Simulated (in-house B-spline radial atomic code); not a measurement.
**Bh³⁷⁺: ionisation energy by several methods**

How far do functionals differ on the ionisation energy of Bh³⁷⁺? Each run solves Bh³⁷⁺ and then the next ion ([Xe] 4f14 5d1).

Method: scalar-relativistic (X2C), several functionals, spin-polarised; spherical all-electron atom at the radial basis limit. Code: in-house B-spline radial atomic code version 1.

**1. Starting point**

| Quantity | Value |
| --- | --- |
| element | bohrium (Z = 107) |
| charge | +37 |
| electrons | 70 |
| configuration | [Xe] 4f14 5d2 |
| nucleus | Fermi, rms radius 5.973 fm |

The outer shells:

[Xe] 4f14 5d2
```
[Xe] core
4f [↑↓][↑↓][↑↓][↑↓][↑↓][↑↓][↑↓]
5d [↑ ][↑ ][  ][  ][  ]
```

Where spins are not typed, each open shell is filled with up spins first.

**2. SCAN**

Settings, as recorded:

```ini
Z = 107
electrons = 70.0
configuration = [Xe] 4f14 5d2
hamiltonian = x2c
method = scan,scan
spin_polarised = True
nucleus = fermi
rms_radius = 5.973322202599964
mass_number = 270
atomic_mass = 270.133366
speed_of_light = 137.035999084
```

From the run's result record (rounded, not every field):

```text
{
  "status": "converged",
  "scf [iteration, energy, orbital gradient]": [
    [1, -40912.9629751, 0.531],
    [2, -40912.993658, 0.00334],
    [3, -40912.9936622, 0.00167],
    [4, -40912.993663, 0.000832],
    [5, -40912.9936632, 3e-05],
    [6, -40912.9936632, 9.46e-06],
    [7, -40912.9936632, 3.52e-07]
  ],
  "energy [hartree]": {"total": -40912.9936632, "kinetic": 55955.4733024, "nuclear": -107815.021333, "coulomb": 11548.3847635, "xc": -601.83039577},
  "orbitals [hartree, bohr; first row names the columns]": [
    ["name", "occ", "eps", "<r>", "<r^2>", "<1/r>", "r_max"],
    ["1s up", 1.0, -6256.7696, 0.0096559, 0.00014006, 204.09, 0.0047938],
    ["1s down", 1.0, -6256.7682, 0.0096559, 0.00014006, 204.09, 0.0047938],
    ["2s up", 1.0, -1282.3487, 0.043599, 0.0023336, 50.457, 0.037186],
    ["2s down", 1.0, -1282.3195, 0.043599, 0.0023336, 50.457, 0.037186],
    ["2p up", 3.0, -1018.0598, 0.042968, 0.002291, 30.699, 0.032723],
    ["2p down", 3.0, -1018.0301, 0.042968, 0.002291, 30.699, 0.032722],
    ["3s up", 1.0, -372.48728, 0.11544, 0.015441, 17.154, 0.10765],
    ["3s down", 1.0, -372.47506, 0.11544, 0.015441, 17.154, 0.10766],
    ["3p up", 3.0, -300.92968, 0.12271, 0.017618, 12.035, 0.11349],
    ["3p down", 3.0, -300.91418, 0.1227, 0.017617, 12.036, 0.11349],
    ["3d up", 5.0, -247.51371, 0.11424, 0.015247, 10.481, 0.094411],
    ["3d down", 5.0, -247.4858, 0.11424, 0.015247, 10.481, 0.094423],
    ["4s up", 1.0, -134.52716, 0.24695, 0.069042, 7.1502, 0.23841],
    ["4s down", 1.0, -134.48462, 0.24696, 0.069038, 7.148, 0.23847],
    ["4p up", 3.0, -110.88077, 0.27045, 0.083223, 5.4383, 0.25995],
    ["4p down", 3.0, -110.84146, 0.27038, 0.083162, 5.4384, 0.26003],
    ["4d up", 5.0, -90.581273, 0.28009, 0.090134, 4.7626, 0.26358],
    ["4d down", 5.0, -90.53171, 0.27995, 0.090021, 4.764, 0.26365],
    ["5s up", 1.0, -62.587605, 0.47288, 0.24949, 3.3896, 0.4674],
    ["5s down", 1.0, -62.382287, 0.47248, 0.2491, 3.3945, 0.46692],
    ["5p up", 3.0, -53.93755, 0.5199, 0.30226, 2.7515, 0.5167],
    ["5p down", 3.0, -53.721441, 0.51942, 0.30172, 2.7539, 0.51598],
    ["4f up", 7.0, -72.209036, 0.26547, 0.080985, 4.3986, 0.22211],
    ["4f down", 7.0, -72.160203, 0.26528, 0.080843, 4.4006, 0.22209],
    ["5d up", 2.0, -45.758682, 0.55887, 0.35144, 2.4405, 0.55479]
  ],
  "sum_r [bohr^k]": {"-1": 1088.956, "1": 16.28678, "2": 5.991955},
  "ionisation_energy [hartree]": 46.4813607
}
```

It took 0.36 s on 1 thread, shared host.

The run also solves the next ion with the same method; the record keeps the difference, ionisation_energy. Meta-GGA runs start from a PBE run whose iterations are not counted.

**3. LDA (VWN5)**

Settings: those of step 2 with these lines changed.

```diff
@@ -4,3 +4,3 @@
 hamiltonian = x2c
-method = scan,scan
+method = lda,vwn
 spin_polarised = True
```

Result record:

```text
{
  "status": "converged",
  "scf [iteration, energy, orbital gradient]": [
    [1, -40620.5864445, 8.5],
    [2, -40841.9870587, 3.62],
    [3, -40884.5648775, 1.05],
    [4, -40888.7836867, 0.324],
    [5, -40889.0982463, 0.132],
    [6, -40889.1764152, 0.00507],
    [7, -40889.1764484, 4.43e-05],
    [8, -40889.1764484, 2.64e-06],
    [9, -40889.1764484, 2e-08]
  ],
  "energy [hartree]": {"total": -40889.1764484, "kinetic": 55893.9728878, "nuclear": -107751.651043, "coulomb": 11546.2299503, "xc": -577.728243855},
  "orbitals [hartree, bohr; first row names the columns]": [
    ["name", "occ", "eps", "<r>"],
    ["1s up", 1.0, -6245.6795, 0.009665],
    ["1s down", 1.0, -6245.6785, 0.009665],
    ["2s up", 1.0, -1278.683, 0.043648],
    ["2s down", 1.0, -1278.6502, 0.043647],
    ["2p up", 3.0, -1016.0212, 0.042979],
    ["2p down", 3.0, -1015.991, 0.042979],
    ["3s up", 1.0, -370.82072, 0.11559],
    ["3s down", 1.0, -370.80193, 0.11559],
    ["3p up", 3.0, -299.89431, 0.12278],
    ["3p down", 3.0, -299.87494, 0.12278],
    ["3d up", 5.0, -246.91558, 0.11421],
    ["3d down", 5.0, -246.88868, 0.11421],
    ["4s up", 1.0, -133.67152, 0.24715],
    ["4s down", 1.0, -133.63983, 0.24715],
    ["4p up", 3.0, -110.26748, 0.27087],
    ["4p down", 3.0, -110.23546, 0.27083],
    ["4d up", 5.0, -90.244982, 0.28032],
    ["4d down", 5.0, -90.207565, 0.28024],
    ["5s up", 1.0, -62.430842, 0.4717],
    ["5s down", 1.0, -62.302464, 0.47124],
    ["5p up", 3.0, -53.805946, 0.51955],
    ["5p down", 3.0, -53.659065, 0.51919],
    ["4f up", 7.0, -72.078762, 0.26543],
    ["4f down", 7.0, -72.042422, 0.2653],
    ["5d up", 2.0, -45.758768, 0.55917]
  ],
  "sum_r [bohr^k]": {"-1": 1088.208, "1": 16.2893, "2": 5.993914},
  "ionisation_energy [hartree]": 46.4968345
}
```

It took 0.22 s on 1 thread, shared host.

**4. BLYP**

Settings: those of step 3 with these lines changed.

```diff
@@ -4,3 +4,3 @@
 hamiltonian = x2c
-method = lda,vwn
+method = b88,lyp
 spin_polarised = True
```

Result record:

```text
{
  "status": "converged",
  "scf [iteration, energy, orbital gradient]": [
    [1, -40647.133841, 8.53],
    [2, -40869.0571356, 3.53],
    [3, -40911.2290415, 1.02],
    [4, -40915.4273231, 0.32],
    [5, -40915.7428207, 0.129],
    [6, -40915.8204654, 0.00484],
    [7, -40915.8204979, 3.99e-05],
    [8, -40915.8204979, 3.06e-06],
    [9, -40915.8204979, 4.59e-08]
  ],
  "energy [hartree]": {"total": -40915.8204979, "kinetic": 55977.2894492, "nuclear": -107836.831584, "coulomb": 11548.3724908, "xc": -604.650854004},
  "orbitals [hartree, bohr; first row names the columns]": [
    ["name", "occ", "eps", "<r>"],
    ["1s up", 1.0, -6251.9926, 0.0096541],
    ["1s down", 1.0, -6251.9924, 0.0096541],
    ["2s up", 1.0, -1279.9051, 0.04361],
    ["2s down", 1.0, -1279.8717, 0.043609],
    ["2p up", 3.0, -1016.285, 0.042967],
    ["2p down", 3.0, -1016.2547, 0.042967],
    ["3s up", 1.0, -371.13038, 0.1155],
    ["3s down", 1.0, -371.11519, 0.1155],
    ["3p up", 3.0, -299.94662, 0.12274],
    ["3p down", 3.0, -299.93063, 0.12274],
    ["3d up", 5.0, -246.90529, 0.11419],
    ["3d down", 5.0, -246.87929, 0.11419],
    ["4s up", 1.0, -133.77111, 0.247],
    ["4s down", 1.0, -133.73996, 0.24701],
    ["4p up", 3.0, -110.29447, 0.27074],
    ["4p down", 3.0, -110.26551, 0.27071],
    ["4d up", 5.0, -90.237146, 0.28024],
    ["4d down", 5.0, -90.202324, 0.28016],
    ["5s up", 1.0, -62.423043, 0.47174],
    ["5s down", 1.0, -62.279845, 0.47113],
    ["5p up", 3.0, -53.791826, 0.51969],
    ["5p down", 3.0, -53.623196, 0.51923],
    ["4f up", 7.0, -72.047665, 0.26543],
    ["4f down", 7.0, -72.013112, 0.2653],
    ["5d up", 2.0, -45.73998, 0.55955]
  ],
  "sum_r [bohr^k]": {"-1": 1089.253, "1": 16.28788, "2": 5.993681},
  "ionisation_energy [hartree]": 46.4755887
}
```

Wall time 0.23 s (1 thread, shared host).

**5. PW91**

Settings: those of step 4 with these lines changed.

```diff
@@ -4,3 +4,3 @@
 hamiltonian = x2c
-method = b88,lyp
+method = pw91,pw91
 spin_polarised = True
```

Result record:

```text
{
  "status": "converged",
  "scf [iteration, energy, orbital gradient]": [
    [1, -40647.7387348, 8.53],
    [2, -40869.8206591, 3.53],
    [3, -40911.9097614, 1.02],
    [4, -40916.1038998, 0.319],
    [5, -40916.4198157, 0.129],
    [6, -40916.4973341, 0.00483],
    [7, -40916.4973664, 3.8e-05],
    [8, -40916.4973664, 3.21e-06],
    [9, -40916.4973664, 4.75e-08]
  ],
  "energy [hartree]": {"total": -40916.4973664, "kinetic": 55975.9925501, "nuclear": -107835.848245, "coulomb": 11548.692953, "xc": -605.334624465},
  "orbitals [hartree, bohr; first row names the columns]": [
    ["name", "occ", "eps", "<r>"],
    ["1s up", 1.0, -6251.9484, 0.0096542],
    ["1s down", 1.0, -6251.9481, 0.0096542],
    ["2s up", 1.0, -1279.9043, 0.04361],
    ["2s down", 1.0, -1279.871, 0.04361],
    ["2p up", 3.0, -1016.298, 0.042967],
    ["2p down", 3.0, -1016.2678, 0.042967],
    ["3s up", 1.0, -371.15243, 0.1155],
    ["3s down", 1.0, -371.13702, 0.1155],
    ["3p up", 3.0, -299.97108, 0.12274],
    ["3p down", 3.0, -299.95488, 0.12274],
    ["3d up", 5.0, -246.92762, 0.11419],
    ["3d down", 5.0, -246.90159, 0.11419],
    ["4s up", 1.0, -133.80115, 0.247],
    ["4s down", 1.0, -133.7703, 0.24701],
    ["4p up", 3.0, -110.32501, 0.27073],
    ["4p down", 3.0, -110.29618, 0.2707],
    ["4d up", 5.0, -90.265469, 0.28022],
    ["4d down", 5.0, -90.23076, 0.28014],
    ["5s up", 1.0, -62.441461, 0.4717],
    ["5s down", 1.0, -62.299385, 0.47113],
    ["5p up", 3.0, -53.809313, 0.51957],
    ["5p down", 3.0, -53.643953, 0.51923],
    ["4f up", 7.0, -72.074917, 0.26542],
    ["4f down", 7.0, -72.040466, 0.26529],
    ["5d up", 2.0, -45.754089, 0.55932]
  ],
  "sum_r [bohr^k]": {"-1": 1089.237, "1": 16.28664, "2": 5.992251},
  "ionisation_energy [hartree]": 46.4886581
}
```

It took 0.24 s on 1 thread, shared host.

**6. Results**

| method | rung | total energy (hartree) | ΔSCF (eV) | −ε highest (eV) | ΔSCF less tabulated (eV) |
| --- | --- | --- | --- | --- | --- |
| LDA (VWN5) | LDA | -40889.1764 | 1265.24 | 1245.16 (5d up) | -14.76 |
| BLYP | GGA | -40915.8205 | 1264.67 | 1244.65 (5d up) | -15.33 |
| PW91 | GGA | -40916.4974 | 1265.02 | 1245.03 (5d up) | -14.98 |
| SCAN | meta-GGA | -40912.9937 | 1264.82 | 1245.16 (5d up) | -15.18 |

What this shows: Tables give 1280 ± 4 eV (tabulated theoretical; NIST Atomic Spectra Database) for the ionisation energy. LDA (VWN5) misses by -14.76 eV, the least, and BLYP by -15.33 eV (1.2 %), the most. Mean absolute error by rung (exchange-only levels left out): LDA 14.76 eV, GGA 15.16 eV, meta-GGA 15.18 eV. All methods miss on the same side by much the same amount, which points to something that they share. Relativistic terms that these runs lack can be as large as the gaps between close methods, so the nearest may be so by luck. Spin-orbit coupling is left out. Open shells are averaged (over orientations, and over spins where the run is restricted), while tables refer to the lowest levels.

Members of this set that are not shown: 3 used exact exchange with fractional occupations of an open shell, which is unsound here.

Cost against accuracy (CPU time on one thread of a shared host; * marks runs that also wrote radial tables):

| method | CPU time | miss (eV) |
| --- | --- | --- |
| LDA (VWN5) | 0.22 s | -14.76 |
| BLYP | 0.23 s | -15.33 |
| PW91 | 0.24 s | -14.98 |
| SCAN | 0.36 s | -15.18 |
